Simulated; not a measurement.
# GaGe (quartet): one geometry, many settings at distance Ge1–Ga2 = 2.472 Å, part 2 of 2

Gaussian basis; the settings change from run to run. Earlier steps stand in the parts before.

## 7. MRCISD+Q(relaxed)(7,5)/cc-pVDZ

in.yaml reads:

```yaml
crystal:
  periodic: [false, false, false]
  atoms:
    - {symbol: Ge, position_ang: [0.000000, 0.000000, 0.000000]}
    - {symbol: Ga, position_ang: [0.000000, 0.000000, 2.472200]}
basis:
  gaussian: {orbitals: cc-pVDZ}
magnetization: {spin_polarized: false, initial_magnetization: 3}
correlation: {method: fic_mrcisd_q_relaxed, electrons: outside_noble_gas, active_space: {window: {electrons: 7, orbitals: 5}, states: [{multiplicity: 4, weights: [1, 1]}]}}
accuracy: high
scf: {lower_state_search: full}
```

Started as:

```
$ dft run in.yaml --threads 1 --pin off --events-out ev --progress --plain --max-ram 2393MiB
```

Output:

```text
Functional definition: HF
  name "HF"
  cite "Fock, Z. Phys. 61, 126 (1930) doi:10.1007/BF01340294"
  parent pbe
  exchange = exact_x
  correlation = 0
1031 factors; integrals over basis functions are off by at most 4.4e-9 eV
mean field evaluation 1: about -108805.3075 eV, gradient 3.9e0 eV
mean field evaluation 2: about -108805.3530 eV, gradient 4.0e0 eV
mean field evaluation 4: about -108805.6187 eV, gradient 1.1e0 eV
mean field evaluation 8: about -108805.6418 eV, gradient 1.1e-1 eV
mean field evaluation 16: about -108805.6429 eV, gradient 1.6e-8 eV
mean field evaluation 32: about -108778.2641 eV, gradient 9.8e1 eV
mean field evaluation 64: about -108805.6391 eV, gradient 2.1e-1 eV
mean field evaluation 96: about -108804.9617 eV, gradient 7.4e0 eV
mean field evaluation 128: about -108805.6429 eV, gradient 1.9e-2 eV
mean field -108805.64291352 eV, -3998.5336259582 hartree, gradient 2.0e-8 eV, S^2 3.750000; 5 other end points of the search recorded, 0 dependent functions left out
reference -108805.64291352 eV, -3998.5336259582 hartree; 33, 30 occupied and 21, 24 virtual orbitals, 1031 factors
state -108805.43574634 eV, -3998.5260127048 hartree
state -108801.48449682 eV, -3998.3808069633 hartree
contracted CI cycle   1: correlation 0.00000000 eV, 0.0000000000 hartree, residual 1.02e1 eV
contracted CI cycle   2: correlation -3.05320018 eV, -0.1122030370 hartree, residual 2.21e0 eV
contracted CI cycle   3: correlation -3.21778547 eV, -0.1182514350 hartree, residual 7.63e-1 eV
contracted CI cycle   4: correlation -3.23965499 eV, -0.1190551250 hartree, residual 2.90e-1 eV
contracted CI cycle   5: correlation -3.24322804 eV, -0.1191864321 hartree, residual 1.12e-1 eV
contracted CI cycle   6: correlation -3.24370925 eV, -0.1192041162 hartree, residual 4.09e-2 eV
contracted CI cycle   7: correlation -3.24378683 eV, -0.1192069673 hartree, residual 1.70e-2 eV
contracted CI cycle   8: correlation -3.24380100 eV, -0.1192074879 hartree, residual 6.52e-3 eV
contracted CI cycle   9: correlation -3.24380291 eV, -0.1192075582 hartree, residual 2.14e-3 eV
contracted CI cycle  10: correlation -3.24380309 eV, -0.1192075650 hartree, residual 6.58e-4 eV
contracted CI cycle  11: correlation -3.24380311 eV, -0.1192075657 hartree, residual 3.23e-4 eV
contracted CI cycle  12: correlation -3.24380312 eV, -0.1192075658 hartree, residual 1.17e-4 eV
contracted CI cycle  13: correlation -3.24380312 eV, -0.1192075659 hartree, residual 3.37e-5 eV
contracted CI cycle  14: correlation -3.24380312 eV, -0.1192075659 hartree, residual 9.93e-6 eV
contracted CI cycle  15: correlation -3.24380312 eV, -0.1192075659 hartree, residual 3.86e-6 eV
contracted CI cycle  16: correlation -3.24380312 eV, -0.1192075659 hartree, residual 1.51e-6 eV
contracted CI cycle  17: correlation -3.24380312 eV, -0.1192075659 hartree, residual 5.89e-7 eV
contracted CI cycle  18: correlation -3.24380312 eV, -0.1192075659 hartree, residual 2.02e-7 eV
state -108805.43574634 eV, -3998.5260127048 hartree; corrected -108809.07732534 eV, -3998.6598382645 hartree
contracted CI cycle   1: correlation 0.00000000 eV, 0.0000000000 hartree, residual 9.99e0 eV
contracted CI cycle   2: correlation -3.12872391 eV, -0.1149784829 hartree, residual 2.34e0 eV
contracted CI cycle   3: correlation -3.37479026 eV, -0.1240212545 hartree, residual 9.34e-1 eV
contracted CI cycle   4: correlation -3.42449611 eV, -0.1258479107 hartree, residual 5.22e-1 eV
contracted CI cycle   5: correlation -3.44454531 eV, -0.1265847052 hartree, residual 2.98e-1 eV
contracted CI cycle   6: correlation -3.45135971 eV, -0.1268351300 hartree, residual 1.77e-1 eV
contracted CI cycle   7: correlation -3.45363011 eV, -0.1269185656 hartree, residual 1.13e-1 eV
contracted CI cycle   8: correlation -3.45429230 eV, -0.1269429006 hartree, residual 5.06e-2 eV
contracted CI cycle   9: correlation -3.45441518 eV, -0.1269474165 hartree, residual 2.54e-2 eV
contracted CI cycle  10: correlation -3.45444308 eV, -0.1269484416 hartree, residual 1.00e-2 eV
contracted CI cycle  11: correlation -3.45444769 eV, -0.1269486111 hartree, residual 3.93e-3 eV
contracted CI cycle  12: correlation -3.45444845 eV, -0.1269486391 hartree, residual 1.46e-3 eV
contracted CI cycle  13: correlation -3.45444855 eV, -0.1269486427 hartree, residual 5.71e-4 eV
contracted CI cycle  14: correlation -3.45444857 eV, -0.1269486433 hartree, residual 2.42e-4 eV
contracted CI cycle  15: correlation -3.45444857 eV, -0.1269486434 hartree, residual 1.16e-4 eV
contracted CI cycle  16: correlation -3.45444857 eV, -0.1269486434 hartree, residual 4.58e-5 eV
contracted CI cycle  17: correlation -3.45444857 eV, -0.1269486434 hartree, residual 1.98e-5 eV
contracted CI cycle  18: correlation -3.45444857 eV, -0.1269486434 hartree, residual 1.07e-5 eV
contracted CI cycle  19: correlation -3.45444857 eV, -0.1269486434 hartree, residual 6.69e-6 eV
contracted CI cycle  20: correlation -3.45444857 eV, -0.1269486434 hartree, residual 4.05e-6 eV
contracted CI cycle  21: correlation -3.45444857 eV, -0.1269486434 hartree, residual 2.14e-6 eV
contracted CI cycle  22: correlation -3.45444857 eV, -0.1269486434 hartree, residual 8.67e-7 eV
contracted CI cycle  23: correlation -3.45444857 eV, -0.1269486434 hartree, residual 3.25e-7 eV
contracted CI cycle  24: correlation -3.45444857 eV, -0.1269486434 hartree, residual 1.35e-7 eV
contracted CI cycle  25: correlation -3.45444857 eV, -0.1269486434 hartree, residual 5.02e-8 eV
state -108801.48449682 eV, -3998.3808069633 hartree; corrected -108805.91022470 eV, -3998.5434494628 hartree
Total energy: -108807.49377502 eV, -3998.6016438637 hartree
```

Run time: 9.5 s. Hardware: 1 thread of Arm Neoverse V2, shared host.

From the report: 4 determinants; active occupations (of the averaged states) 2.00, 1.50, 1.50, 1.00, 1.00.

## 8. MP2 on ROHF/cc-pVDZ

in.yaml reads:

```yaml
crystal:
  periodic: [false, false, false]
  atoms:
    - {symbol: Ge, position_ang: [0.000000, 0.000000, 0.000000]}
    - {symbol: Ga, position_ang: [0.000000, 0.000000, 2.472200]}
basis:
  gaussian: {orbitals: cc-pVDZ}
magnetization: {spin_polarized: false, initial_magnetization: 3}
correlation: {method: mp2, electrons: valence}
```

The command is unchanged.

Output, cut to the lines that bear on the results:

```text
Functional definition: HF
  name "HF"
  cite "Fock, Z. Phys. 61, 126 (1930) doi:10.1007/BF01340294"
  parent pbe
[...]
653 factors; integrals over basis functions are off by at most 6.3e-4 eV
[...]
mean field -108805.64285172 eV, -3998.5336236871 hartree, gradient 1.6e-6 eV, S^2 3.750000; 0 other end points of the search recorded, 0 dependent functions left out
[...]
18 core orbitals not correlated: weight in the atoms' cores, before any rotation towards them, 1.000 or more for the frozen orbitals, at most 0.000 for the correlated occupied ones
reference -108805.64285172 eV, -3998.5336236871 hartree; 15, 12 occupied and 21, 24 virtual orbitals, 653 factors
second order -3.49336251 eV of doubles, -0.04971804 eV of singles
Total energy: -108809.18593227 eV, -3998.6638294956 hartree
```

Run time: 2 s. Hardware: 1 thread of Arm Neoverse V2, shared host.

## 9. CCSD(T) on UHF/cc-pVDZ

in.yaml reads:

```yaml
crystal:
  periodic: [false, false, false]
  atoms:
    - {symbol: Ge, position_ang: [0.000000, 0.000000, 0.000000]}
    - {symbol: Ga, position_ang: [0.000000, 0.000000, 2.472200]}
basis:
  gaussian: {orbitals: cc-pVDZ}
magnetization: {spin_polarized: true, initial_magnetization: 3}
correlation: {method: ccsd_t, electrons: outside_noble_gas}
scf: {omitted_lower_state_checks: [cluster_reference]}
output: {forces: true}
```

Same command.

Output, cut to the lines that bear on the results:

```text
Functional definition: HF
  name "HF"
  cite "Fock, Z. Phys. 61, 126 (1930) doi:10.1007/BF01340294"
  parent pbe
[...]
653 factors; integrals over basis functions are off by at most 6.3e-4 eV
[...]
mean field -108805.73765037 eV, -3998.5371074731 hartree, gradient 1.6e-6 eV, S^2 3.767428; 2 other end points of the search recorded, 0 dependent functions left out
28 core orbitals not correlated: weight in the atoms' cores, before any rotation towards them, 0.999 or more for the frozen orbitals, at most 0.001 for the correlated occupied ones
reference -108805.73765037 eV, -3998.5371074731 hartree; 5, 2 occupied and 21, 24 virtual orbitals, 653 factors
second order -2.47775515 eV of doubles, -0.00000000 eV of singles
cycle   1  -2.96594196 eV  change   -4.9e-1 eV  update   7.7e-2
[...]
cycle  13  -3.19556920 eV  change    5.5e-7 eV  update   5.7e-7
perturbative correction -0.12711069 eV, -0.0046712317 hartree
[...]
Total energy: -108809.06033026 eV, -3998.6592137070 hartree
Atom 0 at     0.000000     0.000000     0.000000 Å, force    -0.000000    -0.000000    -0.390138 eV/Å
Atom 1 at     0.000000     0.000000     2.472200 Å, force    -0.000000     0.000000     0.390138 eV/Å
Dipole moment:     0.000000    -0.000000     0.251403 e Å
Checks for a lower state left out: cluster_reference
```

Wall time 3.4 s (1 thread of Arm Neoverse V2, shared host).

From the report: ⟨S²⟩ of the determinant 3.767 (pure quartet: 3.75); correlation -3.3227 eV; T1 0.031; largest double amplitude 0.07.

## 10. BCCD(T) on ROHF/cc-pVDZ

in.yaml reads:

```yaml
crystal:
  periodic: [false, false, false]
  atoms:
    - {symbol: Ge, position_ang: [0.000000, 0.000000, 0.000000]}
    - {symbol: Ga, position_ang: [0.000000, 0.000000, 2.472200]}
basis:
  gaussian: {orbitals: cc-pVDZ}
magnetization: {spin_polarized: false, initial_magnetization: 3}
correlation: {method: bccd_t, electrons: outside_noble_gas}
scf: {lower_state_search: off}
output: {forces: true}
```

Launched as before.

Output, cut to the lines that bear on the results:

```text
Functional definition: HF
  name "HF"
  cite "Fock, Z. Phys. 61, 126 (1930) doi:10.1007/BF01340294"
  parent pbe
[...]
653 factors; integrals over basis functions are off by at most 6.3e-4 eV
[...]
mean field -108805.64285172 eV, -3998.5336236871 hartree, gradient 1.6e-6 eV, S^2 3.750000; 0 other end points of the search recorded, 0 dependent functions left out
28 core orbitals not correlated: weight in the atoms' cores, before any rotation towards them, 0.999 or more for the frozen orbitals, at most 0.001 for the correlated occupied ones
reference -108805.64285172 eV, -3998.5336236871 hartree; 5, 2 occupied and 21, 24 virtual orbitals, 653 factors
second order -2.54649159 eV of doubles, -0.03675056 eV of singles
cycle   1  -3.07174009 eV  change   -4.9e-1 eV  update   7.6e-2
[...]
cycle  14  -3.26498812 eV  change    4.5e-7 eV  update   4.1e-7
perturbative correction -0.13853548 eV, -0.0050910852 hartree
[...]
Total energy: -108809.04637532 eV, -3998.6587008724 hartree
Atom 0 at     0.000000     0.000000     0.000000 Å, force     0.000000     0.000000    -0.394400 eV/Å
Atom 1 at     0.000000     0.000000     2.472200 Å, force     0.000000     0.000000     0.394400 eV/Å
Dipole moment:    -0.000000    -0.000000     0.250708 e Å
Checks for a lower state left out: starts, cluster_reference, orbital_swaps, neighbouring_geometries, increment
```

Wall time 3.3 s (1 thread of Arm Neoverse V2, shared host).

From the report: correlation -3.4035 eV; largest double amplitude 0.07.

## 11. The runs in one table

Where basis and cores are those of an earlier FCI/cc-pVDZ run (-108809.0913 eV), and the records show the same count of frozen orbitals and kind of state, the miss against it is given; a blank cell means that this couldn't be shown.

| level | correlated | functions | energy (eV) | from FCI (meV) | time |
| --- | --- | --- | --- | --- | --- |
| HF (UHF)/cc-pVDZ |  | 54 | -108805.7377 | 3353.6 | 3 s |
| CCSD(T) on ROHF/cc-pVDZ (beside a point charge) | outside noble gas | 54 | -108809.2574 |  | 3.2 s |
| BCCD on ROHF/cc-pVDZ | outside noble gas | 54 | -108808.9078 | 183.4 | 3.4 s |
| CCSDT(Q)/6-31G (on PBE orbitals) | outside noble gas | 58 | -108791.1043 |  | 4.9 s |
| MRCISD+Q(relaxed)(5,5)/cc-pVDZ | outside noble gas | 54 | -108809.0913 | 0.0 | 4.6 s |
| MRCISD+Q(relaxed)(7,5)/cc-pVDZ (mean of several states) | outside noble gas | 54 | -108807.4938 |  | 9.5 s |
| MP2 on ROHF/cc-pVDZ | valence | 54 | -108809.1859 |  | 2 s |
| CCSD(T) on UHF/cc-pVDZ | outside noble gas | 54 | -108809.0603 | 30.9 | 3.4 s |
| BCCD(T) on ROHF/cc-pVDZ | outside noble gas | 54 | -108809.0464 | 44.9 | 3.3 s |

## 12. Summary of results

What follows sums up all 2 parts.

| quantity | value |
| --- | --- |
| runs | 9 |
| quickest | MP2 on ROHF/cc-pVDZ, 2 s |
| slowest | MRCISD+Q(relaxed)(7,5)/cc-pVDZ (mean of several states), 9.5 s |

Total energies in different bases, with other cores or another treatment of relativity can't be set against each other. «valence» and «outside noble gas» are the program's key words; the logs give how many orbitals each freezes, and for Ga to Kr the 3d shell needn't follow the word's plain sense. MRCISD+Q(relaxed)(7,5)/cc-pVDZ (mean of several states) took 5 times as long as MP2 on ROHF/cc-pVDZ; the jobs differ in more than the method. Among the correlated runs with a miss given, it spans +0 to +183 meV. Hartree-Fock, CASSCF and CASCI lack dynamic correlation by design.
